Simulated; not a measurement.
**As2 (triplet): one geometry, many settings**

What do other methods and options give for As2 (triplet) at this geometry, and how long do they take?

The runs use an electronic-structure code, Gaussian basis; the settings change from run to run.

17 further runs of the same task are left out: 6 that didn't finish, 11 set aside as unsound or not needed.

### Step 1. The geometry

The geometry is a PBE0/def2-TZVPD stationary point (not a proven minimum) of the parent state, kept for this charge and spin. No spin-orbit coupling is included. The filled d shell of As may be among the frozen orbitals whatever the setting's name suggests; the logs give the count.

2 atoms, charge 0, spin multiplicity 3.

Atoms are counted from 1 here; the program's logs count them from 0.

Bond lengths: As1–As2 2.176 Å.

### Step 2. CCSD(T) on ROHF/6-31G*

in.yaml reads:

```yaml
crystal:
  periodic: [false, false, false]
  atoms:
    - {symbol: As, position_ang: [0.000000, 0.000000, 0.000000]}
    - {symbol: As, position_ang: [0.000000, 0.000000, 2.176400]}
basis:
  gaussian: {orbitals: "6-31G*"}
magnetization: {spin_polarized: false, initial_magnetization: 2}
correlation: {method: ccsd_t, electrons: outside_noble_gas}
output: {forces: true}
```

Started as:

```bash
> dft run in.yaml --threads 1 --pin off --events-out ev --progress --plain --max-ram 2393MiB
```

The program printed, shortened:

```text
Functional definition: HF
  name "HF"
  cite "Fock, Z. Phys. 61, 126 (1930) doi:10.1007/BF01340294"
  parent pbe
[...]
662 factors; integrals over basis functions are off by at most 8.0e-4 eV
[...]
mean field -121574.37788114 eV, -4467.7759810588 hartree, gradient 5.7e-6 eV, S^2 2.000000; 15 other end points of the search recorded, 0 dependent functions left out
[...]
determinant -121574.37788114 eV, -4467.7759810588 hartree, with singles and doubles -121579.71249073 eV, -4467.9720243452 hartree
determinant -121573.69074798 eV, -4467.7507293809 hartree, with singles and doubles -121578.99447071 eV, -4467.9456375962 hartree
determinant -121572.79777882 eV, -4467.7179133698 hartree, with singles and doubles -121578.61430351 eV, -4467.9316667094 hartree
unrestricted determinant -121574.76799541 eV, -4467.7903174940 hartree, S^2 2.5082
28 core orbitals not correlated: weight in the atoms' cores, before any rotation towards them, 1.000 or more for the frozen orbitals, at most 0.000 for the correlated occupied ones
reference -121574.37788114 eV, -4467.7759810588 hartree; 6, 4 occupied and 36, 38 virtual orbitals, 662 factors
second order -4.45639819 eV of doubles, -0.12072939 eV of singles
cycle   1  -5.32874316 eV  change   -8.4e-2 eV  update   1.0e-2
[...]
cycle  12  -5.33997199 eV  change   -2.4e-7 eV  update   4.9e-7
perturbative correction -0.29735480 eV, -0.0109275872 hartree
[...]
Total energy: -121580.01520792 eV, -4467.9831489969 hartree
Atom 0 at     0.000000     0.000000     0.000000 Å, force    -0.000000     0.000000    -3.433236 eV/Å
Atom 1 at     0.000000     0.000000     2.176400 Å, force     0.000000    -0.000000     3.433236 eV/Å
Dipole moment:     0.000000    -0.000000    -0.000000 e Å
```

It took 42 s on 1 thread of Arm Neoverse V1, shared host.

From the report: correlation -5.6373 eV; T1 0.019; largest double amplitude 0.19.

### Step 3. HF/aug-cc-pVDZ

in.yaml reads:

```yaml
crystal:
  periodic: [false, false, false]
  atoms:
    - {symbol: As, position_ang: [0.000000, 0.000000, 0.000000]}
    - {symbol: As, position_ang: [0.000000, 0.000000, 2.176400]}
basis:
  gaussian: {orbitals: aug-cc-pVDZ}
magnetization: {spin_polarized: false, initial_magnetization: 2}
hamiltonian: {xc: hf}
output: {orbitals: {seedname: orbitals}}
```

Launched as before.

The program printed:

```text
Functional definition: HF
  name "HF"
  cite "Fock, Z. Phys. 61, 126 (1930) doi:10.1007/BF01340294"
  parent pbe
  exchange = exact_x
  correlation = 0
852 factors; integrals over basis functions are off by at most 6.3e-4 eV
mean field evaluation 1: about -121586.9554 eV, gradient 4.9e0 eV
mean field evaluation 2: about -121586.9554 eV, gradient 4.9e0 eV
mean field evaluation 4: about -121587.2040 eV, gradient 4.5e-1 eV
mean field evaluation 8: about -121587.2062 eV, gradient 2.5e-2 eV
mean field evaluation 16: about -121587.3719 eV, gradient 1.1e0 eV
mean field evaluation 32: about -121570.7325 eV, gradient 2.9e1 eV
mean field evaluation 64: about -121588.1016 eV, gradient 1.0e-1 eV
mean field -121588.78528508 eV, -4468.3054433879 hartree, gradient 2.4e-5 eV, S^2 2.000000; 5 other end points of the search recorded, 0 dependent functions left out
reference -121588.78528508 eV, -4468.3054433879 hartree; 34, 32 occupied and 38, 40 virtual orbitals, 852 factors
Total energy: -121588.78528508 eV, -4468.3054433879 hartree
```

Wall time 8.5 s (1 thread of Arm Neoverse V1, shared host).

### Step 4. NEVPT4(SD)(10,6)/STO-3G

in.yaml reads:

```yaml
crystal:
  periodic: [false, false, false]
  atoms:
    - {symbol: As, position_ang: [0.000000, 0.000000, 0.000000]}
    - {symbol: As, position_ang: [0.000000, 0.000000, 2.176400]}
basis:
  gaussian: {orbitals: STO-3G}
magnetization: {spin_polarized: false, initial_magnetization: 2}
correlation: {method: fic_nevpt4_sd, electrons: outside_noble_gas, active_space: {window: {electrons: 10, orbitals: 6}}}
```

The command is unchanged.

The program printed, shortened:

```text
Functional definition: HF
  name "HF"
  cite "Fock, Z. Phys. 61, 126 (1930) doi:10.1007/BF01340294"
  parent pbe
[...]
350 factors; integrals over basis functions are off by at most 1.0e-5 eV
[...]
mean field -120233.65196646 eV, -4418.5052124710 hartree, gradient 2.3e-6 eV, S^2 2.000000; 11 other end points of the search recorded, 0 dependent functions left out
reference -120233.65196646 eV, -4418.5052124710 hartree; 34, 32 occupied and 2, 4 virtual orbitals, 350 factors
state -120233.66264016 eV, -4418.5056047223 hartree
state -120233.66264016 eV, -4418.5056047223 hartree; corrected -120235.54275075 eV, -4418.5746975122 hartree
Total energy: -120235.54275075 eV, -4418.5746975122 hartree
```

Wall time 3.2 s (1 thread of Arm Neoverse V1, shared host).

From the report: 6 determinants; active occupations 2.00, 2.00, 2.00, 2.00, 1.00, 1.00.

### Step 5. CCSDT(Q) on ROHF/cc-pVDZ

in.yaml reads:

```yaml
crystal:
  periodic: [false, false, false]
  atoms:
    - {symbol: As, position_ang: [0.000000, 0.000000, 0.000000]}
    - {symbol: As, position_ang: [0.000000, 0.000000, 2.176400]}
basis:
  gaussian: {orbitals: cc-pVDZ}
magnetization: {spin_polarized: false, initial_magnetization: 2}
correlation: {method: ccsdt_q, electrons: outside_noble_gas, diis_vectors: 2}
accuracy: high
```

The command is unchanged.

The program printed, shortened:

```text
Functional definition: HF
  name "HF"
  cite "Fock, Z. Phys. 61, 126 (1930) doi:10.1007/BF01340294"
  parent pbe
[...]
1011 factors; integrals over basis functions are off by at most 4.5e-9 eV
[...]
mean field -121588.64745423 eV, -4468.3003781977 hartree, gradient 4.0e-8 eV, S^2 2.000000; 15 other end points of the search recorded, 0 dependent functions left out
[...]
determinant -121588.64745423 eV, -4468.3003781977 hartree, with singles and doubles -121593.95129609 eV, -4468.4952907911 hartree
determinant -121587.95656629 eV, -4468.2749885343 hartree, with singles and doubles -121593.23492416 eV, -4468.4689646081 hartree
determinant -121587.08345402 eV, -4468.2429022499 hartree, with singles and doubles -121592.86984101 eV, -4468.4555480497 hartree
28 core orbitals not correlated: weight in the atoms' cores, before any rotation towards them, 1.000 or more for the frozen orbitals, at most 0.000 for the correlated occupied ones
reference -121588.64745423 eV, -4468.3003781977 hartree; 6, 4 occupied and 20, 22 virtual orbitals, 1011 factors
second order -4.42505638 eV of doubles, -0.12074740 eV of singles
cycle   1  -5.01635518 eV  change   -4.7e-1 eV  update   8.6e-2
[...]
cycle  59  -5.83954862 eV  change   5.0e-10 eV  update  1.7e-10
perturbative correction -0.10715932 eV, -0.0039380324 hartree
WARN: these amplitudes may be one of several solutions (largest doubles amplitude 0.86, level shift 0.00 eV)
Total energy: -121594.59416218 eV, -4468.5189156839 hartree
```

Run time: 34 s. Hardware: 1 thread of Arm Neoverse V1, shared host.

From the report: correlation -5.9467 eV; T1 0.020; largest double amplitude 0.86. The report flags that the cluster equations may have other roots.

### Step 6. CISD/6-31G

in.yaml reads:

```yaml
crystal:
  periodic: [false, false, false]
  atoms:
    - {symbol: As, position_ang: [0.000000, 0.000000, 0.000000]}
    - {symbol: As, position_ang: [0.000000, 0.000000, 2.176400]}
basis:
  gaussian: {orbitals: 6-31G, fitting: {mean_field: def2-universal-jkfit}}
magnetization: {spin_polarized: false, initial_magnetization: 2}
correlation: {active_space: {ras: {orbitals: [4, 2, 24], electrons: 10, max_holes: 2, max_particles: 2}, fixed_orbitals: true}}
accuracy: high
```

Launched as before.

The program printed:

```text
Functional definition: HF
  name "HF"
  cite "Fock, Z. Phys. 61, 126 (1930) doi:10.1007/BF01340294"
  parent pbe
  exchange = exact_x
  correlation = 0
532 factors; integrals over basis functions are off by at most 7.2e-3 eV
mean field evaluation 1: about -121570.1176 eV, gradient 6.5e0 eV
mean field evaluation 2: about -121570.3227 eV, gradient 1.9e0 eV
mean field evaluation 4: about -121570.3345 eV, gradient 1.8e-1 eV
mean field evaluation 8: about -121570.3347 eV, gradient 3.1e-4 eV
mean field evaluation 16: about -121570.3347 eV, gradient 1.1e-7 eV
mean field evaluation 32: about -121570.9847 eV, gradient 8.3e-1 eV
mean field evaluation 64: about -121570.3345 eV, gradient 1.4e-1 eV
mean field evaluation 96: about -121570.3347 eV, gradient 5.6e-4 eV
mean field -121571.02768787 eV, -4467.6528637272 hartree, gradient 1.3e-8 eV, S^2 2.000000; 16 other end points of the search recorded, 0 dependent functions left out
reference -121571.02768787 eV, -4467.6528637272 hartree; 34, 32 occupied and 24, 26 virtual orbitals, 532 factors
state -121573.81632399 eV, -4467.7553442142 hartree
Total energy: -121573.81632399 eV, -4467.7553442142 hartree
```

Run time: 11 s. Hardware: 1 thread of Arm Neoverse V1, shared host.

From the report: 12,366 determinants.

### Step 7. CCSD/aug-cc-pVDZ

in.yaml reads:

```yaml
crystal:
  periodic: [false, false, false]
  atoms:
    - {symbol: As, position_ang: [0.000000, 0.000000, 0.000000]}
    - {symbol: As, position_ang: [0.000000, 0.000000, 2.176400]}
basis:
  gaussian: {orbitals: aug-cc-pVDZ}
magnetization: {spin_polarized: true, initial_magnetization: 2}
hamiltonian: {xc: {name: r2SCAN}}
correlation: {method: ccsd, electrons: outside_noble_gas}
output: {forces: true}
```

Launched as before.

The program printed, shortened:

```text
Functional definition: r2SCAN
  name "r2SCAN"
  cite "Furness, Kaplan, Ning, Perdew & Sun, J. Phys. Chem. Lett. 11, 8208 (2020) doi:10.1021/acs.jpclett.0c02405"
  cite "Furness, Kaplan, Ning, Perdew & Sun, J. Phys. Chem. Lett. 11, 9248 (2020) doi:10.1021/acs.jpclett.0c03077"
  parent r2scan
[...]
852 factors; integrals over basis functions are off by at most 6.3e-4 eV
[...]
mean field -121678.79642209 eV, -4471.6132916614 hartree, gradient 7.1e-6 eV, S^2 2.009616; 13 other end points of the search recorded, 0 dependent functions left out
28 core orbitals not correlated: weight in the atoms' cores, before any rotation towards them, 0.999 or more for the frozen orbitals, at most 0.000 for the correlated occupied ones
reference -121588.37868743 eV, -4468.2905011998 hartree; 6, 4 occupied and 38, 40 virtual orbitals, 852 factors
second order -4.76085551 eV of doubles, -0.20562552 eV of singles
cycle   1  -5.25698671 eV  change   -3.0e-1 eV  update   7.3e-2
[...]
cycle  15  -5.54337632 eV  change    1.7e-7 eV  update   4.0e-7
WARN: the results are in doubt because among natural orbitals full CI differs from the method by -0.152 eV
[...]
Total energy: -121593.92206374 eV, -4468.4942165220 hartree
Atom 0 at     0.000000     0.000000     0.000000 Å, force     0.000000     0.000000    -3.013840 eV/Å
Atom 1 at     0.000000     0.000000     2.176400 Å, force     0.000000    -0.000000     3.013840 eV/Å
Dipole moment:    -0.000000    -0.000000     0.000000 e Å
In doubt: among natural orbitals full CI differs from the method by -0.152 eV
```

Wall time 80 s (1 thread of Arm Neoverse V1, shared host).

From the report: ⟨S²⟩ of the determinant 2.010 (pure triplet: 2.00); correlation -5.5434 eV; T1 0.016; largest double amplitude 0.16. The orbitals are Kohn-Sham ones, so correlation energy and T1 don't compare with those on Hartree-Fock orbitals. The program marks this result as in doubt; its last lines say why.

### Step 8. All runs side by side

 † marks a result that the program doubts.

```tsv
level	correlated	functions	energy (eV)	time
CCSD(T) on ROHF/6-31G*	outside noble gas	70	-121580.0152	42 s
HF/aug-cc-pVDZ		72	-121588.7853	8.5 s
NEVPT4(SD)(10,6)/STO-3G	outside noble gas	36	-120235.5428	3.2 s
CCSDT(Q) on ROHF/cc-pVDZ †	outside noble gas	54	-121594.5942	34 s
CISD/6-31G	outside noble gas	58	-121573.8163	11 s
CCSD/aug-cc-pVDZ (on r2SCAN orbitals) †	outside noble gas	72	-121593.9221	80 s
```

### Step 9. Summary of results

```
quantity                                          value
    runs                                              6
quickest                 NEVPT4(SD)(10,6)/STO-3G, 3.2 s
 slowest  CCSD/aug-cc-pVDZ (on r2SCAN orbitals) †, 80 s
```

**Reading.** Total energies in different bases, with other cores or another treatment of relativity can't be set against each other. CCSD/aug-cc-pVDZ (on r2SCAN orbitals) † took 25 times as long as NEVPT4(SD)(10,6)/STO-3G; the jobs differ in more than the method.
